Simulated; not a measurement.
# ZrTiS4: guest atoms put in, part 3 of 3

Aim: for ZrTiS4, relax the crystal and test it as a host for Li.

DFT r2SCAN, scalar-relativistic, plane waves, PAW. The steps go on from the part before.

## 7. A first look at the start

input.yaml

```yaml
crystal:
  lattice:
    - [7.1478501145, 1.0e-10, 0.0]
    - [-1.7869625286, 3.0951098908, 0.0]
    - [0.0, 0.0, 12.0053481235]
  atoms:
    - { symbol: Zr, position: [0.0, 0.0, 0.5] }
    - { symbol: Zr, position: [0.5, 0.0, 0.5] }
    - { symbol: Ti, position: [0.0, 0.0, 0.0], spin: 1.0 }
    - { symbol: Ti, position: [0.5, 0.0, 0.0], spin: 1.0 }
    - { symbol: S, position: [0.3333333333, 0.3333333333, 0.8884582965] }
    - { symbol: S, position: [0.8333333333, 0.3333333333, 0.8884582965] }
    - { symbol: S, position: [0.3333333333, 0.3333333333, 0.3760136744] }
    - { symbol: S, position: [0.8333333333, 0.3333333333, 0.3760136744] }
    - { symbol: S, position: [0.1666666667, 0.6666666667, 0.6239863256] }
    - { symbol: S, position: [0.6666666667, 0.6666666667, 0.6239863256] }
    - { symbol: S, position: [0.1666666667, 0.6666666667, 0.1115417035] }
    - { symbol: S, position: [0.6666666667, 0.6666666667, 0.1115417035] }
    - { symbol: Li, position: [0.5, 0.0, 0.7619047619] }
basis:
  ecutwfc: 500
kpoints:
  mp_grid: { grid: [6, 6, 2] }
hamiltonian:
  xc: r2scan
scf:
  occupations: { method: gaussian, width: 0.1 }
  lower_state_search: "off"
output:
  forces: true
  stress: true
  eigenvalues: true
  populations: true
magnetization:
  spin_polarized: true
```

Run with:

```sh
dft run input.yaml --threads 2 --pin off --max-ram 5120MiB --backend cpu --events-out ev --progress --plain --runs-dir out
```

Standard output:

```text
Warning: RAYON_NUM_THREADS=2 ignored (pool sized by the plan → 2); use --threads N
Engine: dft, x86_64-unknown-linux-gnu
Pseudopotentials: kind: paw
Pseudopotential: Zr, paw, valence charge 12, recommended cutoff 500 eV (meta_gga), Zr.paw
Pseudopotential: Ti, paw, valence charge 12, recommended cutoff 500 eV (meta_gga), Ti.paw
Pseudopotential: S, paw, valence charge 6, recommended cutoff 500 eV (meta_gga), S.paw
Pseudopotential: Li, paw, valence charge 3, recommended cutoff 500 eV (meta_gga), Li.paw
Functional definition: r2SCAN
  parameter k0 = 0.174
  parameter k1 = 0.065
  parameter a1 = 4.9479
  exchange = r2scan_x(k0 = k0, k1 = k1, a1 = a1)
  correlation = r2scan_c
Crystal: 13 atoms, lattice volume = 265.599 Å³
Basis set: ecut = 500 eV, 6757 PW (Γ), exchange–correlation on 216×108×360 points (64 copies of the dense FFT grid, shifted against one another)
Bands: 64, of which v1, the nominal top of the filled ones, is band 50 counted from 1 (49 counted from 0)
Symmetry: 2 space group operations
Space group: Pm (ITA 6), of the structure as read, at distance tolerance 6.4e-5 Å
Magnetic group: BNS 6.18 (UNI 25), of the structure as read, at distance tolerance 6.4e-5 Å
k-points: 32 of 72 (time reversal used)
Non-local potential: Zr, projectors of the file, l = 0: 3, l = 1: 2, l = 2: 2, l = 3: 2
Non-local potential: Ti, projectors of the file, l = 0: 3, l = 1: 2, l = 2: 3, l = 3: 1
Non-local potential: S, projectors of the file, l = 0: 2, l = 1: 2, l = 2: 2
Non-local potential: Li, projectors of the file, l = 0: 3, l = 1: 2, l = 2: 1
PAW form: soft (Blöchl's): semilocal exchange-correlation on the pseudo side does not see the compensation charge
PAW frozen core: Zr, regenerated for the run's functional (the file was generated under x = pbe(κ = 0.804, μ = 0.2195149727645171), c = pbe(β = 0.06672455060314922))
PAW frozen core: Ti, regenerated for the run's functional (the file was generated under x = pbe(κ = 0.804, μ = 0.2195149727645171), c = pbe(β = 0.06672455060314922))
PAW frozen core: S, regenerated for the run's functional (the file was generated under x = pbe(κ = 0.804, μ = 0.2195149727645171), c = pbe(β = 0.06672455060314922))
PAW one-centre angular grid: Zr, 590 points (default); XC on 160 Gauss nodes
PAW one-centre angular grid: Ti, 590 points (default); XC on 160 Gauss nodes
PAW one-centre angular grid: S, 302 points (default); XC on 160 Gauss nodes
PAW one-centre angular grid: Li, 302 points (default); XC on 327 of its mesh's 2665 points in the sphere
Initial density: superposition of atomic densities (chi_scale 0.1, normalization cell, long waves kept (reshape's long-wave potential 0.80 eV rms))
Starting moments: Σ|m| = 2 μB on 2 of 13 sites
Initial wavefunctions: pseudopotential atomic-orbital guess
Functional: x = r2scan, c = r2scan; τ floored in thin density (d = 2e-4 eV/Å³)
SCF iter   1: F=-20802.685354 eV  HF=-20876.479977 eV  |F-HF|=7.38e1  |Δ(HF+E_count)|=         —  Δρ=3.70e-2 (↑3.70e-2 ↓3.21e-2)  dr2=7.86e1  dr2_τ=2.26e-1  dr2_m=8.18e-1  M=0.337 μB ∫|m|=0.757 μB  β_m=0.30  ethr=3.10e-3  ⟨swp⟩=5.8  Hψ=17005  notcnv=0
preconditioner: auto → Kerker (q_TF=auto, 2.315 Å⁻¹)  [metal: Δε(μ)=0.005 eV  Ē_g=7.471 eV  σ=0.100 eV  W_gap=0.03  n_scr=62 (ndim 8)  ℏωp=18.4 eV  f_vac=0.003  D(μ)=9.88/eV (n_scr^D=82)]
spin=Collinear: Kerker preconditioning applied to the charge; magnetization (m = ρ↑ − ρ↓) channel mixes plain (no charge-response kernel on spin).
SCF iter   2: F=-20858.615176 eV  HF=-20873.618888 eV  |F-HF|=1.50e1  |Δ(HF+E_count)|=    2.86e0  Δρ=2.40e-2 (↑2.40e-2 ↓2.01e-2)  dr2=1.78e1  dr2_τ=6.49e-2  dr2_m=4.97e-1  M=0.021 μB ∫|m|=0.774 μB  β_m=0.30  ethr=3.10e-3  ⟨swp⟩=2.7  Hψ=6844  notcnv=0  defer=365  κ⁻¹=1.0e0(r=1)
SCF iter   3: F=-20865.516078 eV  HF=-20872.766458 eV  |F-HF|=7.25e0  |Δ(HF+E_count)|=   8.52e-1  Δρ=1.51e-2 (↑1.51e-2 ↓1.46e-2)  dr2=8.59e0  dr2_τ=1.06e-2  dr2_m=2.70e-1  M=0.012 μB ∫|m|=0.700 μB  β_m=0.30  ethr=3.10e-3  ⟨swp⟩=3.0  Hψ=7492  notcnv=0  defer=324  κ⁻¹=2.5e-2(r=2)
SCF iter   4: F=-20871.076646 eV  HF=-20871.965438 eV  |F-HF|=8.89e-1  |Δ(HF+E_count)|=   8.01e-1  Δρ=1.07e-2 (↑6.22e-3 ↓1.07e-2)  dr2=1.43e0  dr2_τ=1.46e-2  dr2_m=4.33e-2  M=0.486 μB ∫|m|=0.913 μB  β_m=0.30  ethr=3.10e-3  ⟨swp⟩=2.6  Hψ=7219  notcnv=0  defer=387  κ⁻¹=4.3e-3(r=3)
SCF iter   5: F=-20870.761961 eV  HF=-20871.960447 eV  |F-HF|=1.20e0  |Δ(HF+E_count)|=   4.99e-3  Δρ=7.24e-3 (↑7.24e-3 ↓6.64e-3)  dr2=1.56e0  dr2_τ=5.66e-3  dr2_m=6.93e-2  M=0.252 μB ∫|m|=0.671 μB  β_m=0.30  ethr=1.45e-3  ⟨swp⟩=2.1  Hψ=5130  notcnv=0  defer=402  κ⁻¹=2.3e-3(r=4)
SCF iter   6: F=-20870.192758 eV  HF=-20871.892323 eV  |F-HF|=1.70e0  |Δ(HF+E_count)|=   6.81e-2  Δρ=1.06e-2 (↑1.06e-2 ↓3.48e-3)  dr2=1.91e0  dr2_τ=5.32e-3  dr2_m=5.73e-2  M=0.195 μB ∫|m|=0.547 μB  β_m=0.30  ethr=1.45e-3  ⟨swp⟩=2.1  Hψ=5360  notcnv=0  defer=390  κ⁻¹=1.7e-4(r=5)
SCF iter   7: F=-20871.792175 eV  HF=-20871.822345 eV  |F-HF|=3.02e-2  |Δ(HF+E_count)|=   7.00e-2  Δρ=2.63e-3 (↑2.63e-3 ↓2.41e-3)  dr2=9.86e-2  dr2_τ=3.08e-3  dr2_m=5.43e-3  M=0.502 μB ∫|m|=0.743 μB  β_m=1.00  ethr=1.45e-3  ⟨swp⟩=2.1  Hψ=5390  notcnv=0  defer=400  κ⁻¹=3.9e-5(r=6)
SCF iter   8: F=-20871.241793 eV  HF=-20871.879671 eV  |F-HF|=6.38e-1  |Δ(HF+E_count)|=   5.73e-2  Δρ=5.92e-3 (↑5.92e-3 ↓2.96e-3)  dr2=6.79e-1  dr2_τ=2.48e-3  dr2_m=7.94e-3  M=0.713 μB ∫|m|=0.906 μB  β_m=1.00  ethr=9.96e-5  ⟨swp⟩=2.2  Hψ=6846  notcnv=0  defer=404  κ⁻¹=3.7e-5(r=7)
SCF iter   9: F=-20871.811600 eV  HF=-20871.846350 eV  |F-HF|=3.48e-2  |Δ(HF+E_count)|=   3.33e-2  Δρ=1.04e-3 (↑1.04e-3 ↓1.03e-3)  dr2=4.41e-2  dr2_τ=1.24e-3  dr2_m=1.02e-3  M=0.642 μB ∫|m|=0.861 μB  β_m=0.30  ethr=9.96e-5  ⟨swp⟩=2.1  Hψ=7568  notcnv=0  defer=404  κ⁻¹=1.4e-5(r=8)
SCF iter  10: F=-20871.826628 eV  HF=-20871.849115 eV  |F-HF|=2.25e-2  |Δ(HF+E_count)|=   2.76e-3  Δρ=1.23e-3 (↑1.23e-3 ↓7.66e-4)  dr2=2.81e-2  dr2_τ=7.36e-5  dr2_m=9.76e-4  M=0.624 μB ∫|m|=0.846 μB  β_m=1.20  ethr=4.46e-5  ⟨swp⟩=1.0  Hψ=4134  notcnv=0  defer=401
[... 1 line left out ...]
spin-set hold released at iteration 10 (site moments contracting): the magnetisation degrees of freedom join the quasi-Newton model from the next iteration; the mixer history was flushed
[... 4 lines left out ...]
SCF iter  15: F=-20871.848030 eV  HF=-20871.848313 eV  |F-HF|=2.83e-4  |Δ(HF+E_count)|=   3.65e-5  Δρ=8.17e-5 (↑8.17e-5 ↓7.75e-5)  dr2=3.82e-4  dr2_τ=6.07e-7  dr2_m=2.75e-6  M=0.565 μB ∫|m|=0.772 μB  β_m=1.20  ethr=1.62e-6  ⟨swp⟩=2.2  Hψ=5481  notcnv=0  defer=401  κ⁻¹=1.8e-3(r=5)
SCF iter  16: F=-20871.848183 eV  HF=-20871.848296 eV  |F-HF|=1.13e-4  |Δ(HF+E_count)|=   1.65e-5  Δρ=6.60e-5 (↑6.11e-5 ↓6.60e-5)  dr2=1.69e-4  dr2_τ=3.66e-7  dr2_m=7.68e-7  M=0.564 μB ∫|m|=0.769 μB  β_m=1.20  ethr=3.86e-7  ⟨swp⟩=2.4  Hψ=6014  notcnv=0  defer=401  κ⁻¹=8.9e-4(r=6)
SCF iter  17: F=-20871.848255 eV  HF=-20871.848278 eV  |F-HF|=2.34e-5  |Δ(HF+E_count)|=   1.77e-5  Δρ=5.16e-5 (↑4.47e-5 ↓5.16e-5)  dr2=6.84e-5  dr2_τ=2.59e-7  dr2_m=9.63e-7  M=0.565 μB ∫|m|=0.771 μB  β_m=1.20  ethr=1.71e-7  ⟨swp⟩=2.2  Hψ=5589  notcnv=0  defer=401  κ⁻¹=7.3e-4(r=7)
SCF iter  18: F=-20871.848482 eV  HF=-20871.848480 eV  |F-HF|=1.54e-6  |Δ(HF+E_count)|=   2.02e-4  Δρ=3.68e-5 (↑3.45e-5 ↓3.68e-5)  dr2=2.28e-5  dr2_τ=8.98e-8  dr2_m=4.64e-8  M=0.567 μB ∫|m|=0.773 μB  β_m=1.20  ethr=6.91e-8  ⟨swp⟩=1.1  Hψ=3967  notcnv=0  defer=402  κ⁻¹=2.2e-4(r=8)
SCF iter  19: F=-20871.848487 eV  HF=-20871.848492 eV  |F-HF|=5.04e-6  |Δ(HF+E_count)|=   1.13e-5  Δρ=2.57e-5 (↑2.57e-5 ↓1.83e-5)  dr2=9.65e-6  dr2_τ=5.40e-8  dr2_m=4.04e-7  M=0.568 μB ∫|m|=0.774 μB  β_m=1.20  ethr=2.30e-8  ⟨swp⟩=2.0  Hψ=6885  notcnv=0  defer=402  κ⁻¹=6.6e-5(r=8)
SCF iter  20: F=-20871.848493 eV  HF=-20871.848493 eV  |F-HF|=1.50e-7  |Δ(HF+E_count)|=   1.46e-6  Δρ=9.84e-6 (↑9.84e-6 ↓8.27e-6)  dr2=1.37e-6  dr2_τ=9.42e-9  dr2_m=3.33e-8  M=0.567 μB ∫|m|=0.775 μB  β_m=1.20  ethr=9.74e-9  ⟨swp⟩=2.6  Hψ=5555  notcnv=0  defer=402  κ⁻¹=6.4e-5(r=8)
SCF iter  21: F=-20871.848494 eV  HF=-20871.848493 eV  |F-HF|=9.57e-8  |Δ(HF+E_count)|=   2.16e-7  Δρ=6.76e-6 (↑6.47e-6 ↓6.76e-6)  dr2=5.85e-7  dr2_τ=3.02e-9  dr2_m=4.91e-9  M=0.567 μB ∫|m|=0.775 μB  β_m=1.20  ethr=1.39e-9  ⟨swp⟩=2.2  Hψ=5951  notcnv=0  defer=402  κ⁻¹=1.2e-4(r=8)
SCF iter  22: F=-20871.848494 eV  HF=-20871.848494 eV  |F-HF|=4.95e-10  |Δ(HF+E_count)|=   2.01e-7  Δρ=3.83e-6 (↑3.83e-6 ↓3.51e-6)  dr2=1.54e-7  dr2_τ=9.41e-10  dr2_m=5.07e-9  M=0.568 μB ∫|m|=0.775 μB  β_m=1.20  ethr=5.91e-10  ⟨swp⟩=2.0  Hψ=6757  notcnv=0  defer=402  κ⁻¹=4.9e-5(r=8)
iter 23 did not close the SCF: its close was put off for a magnetic moment that had not settled (scf_convergence_deferred on its scf_iter line)
SCF iter  23: F=-20871.848494 eV  HF=-20871.848494 eV  |F-HF|=5.12e-9  |Δ(HF+E_count)|=   1.28e-8  Δρ=2.36e-6 (↑2.04e-6 ↓2.36e-6)  dr2=5.57e-8  dr2_τ=3.66e-10  dr2_m=1.44e-9  M=0.568 μB ∫|m|=0.775 μB  β_m=1.20  ethr=1.01e-10  ⟨swp⟩=11.7  Hψ=16820  notcnv=0  κ⁻¹=1.1e-4(r=8)
```

Wall time 2.5 min (2 threads of Intel Xeon at 2.60GHz (Ice Lake), shared host).

Time ran out before the run ended; nothing from it is used below.

## 8. Summary of results

This closing draws on all 3 parts. Changes of volume or cell count from the first structure of part 1.

| quantity | value |
| --- | --- |
| relaxed cell | a = 3.574 Å, b = 3.574 Å, c = 12.005 Å, α = 90.00°, β = 90.00°, γ = 120.00° |
| space group (0.01 Å) | P-3m1 (No. 164) |
| volume | 22.13 Å³/atom |
| formation energy (elements from runs with the same settings, not shown) | -1.61 eV/atom |
| 2 Li put on empty site 1 in one host cell | last run: coarse probe, converged |
| 1 Li put on empty site 1 in a repeat of 2 host cells | last run: coarse probe, timeout |

The relaxed volume is 2.2 % smaller than at the start. The shape changed too: the edges of the input's cell moved by +0.1, +0.1, -2.4 %. No energy is quoted for cases whose relaxation was not finished. The magnetic state reached may not be the lowest one. Layers here are held mostly by dispersion, which this level lacks, so their spacing and the stiffness across them are unreliable there.
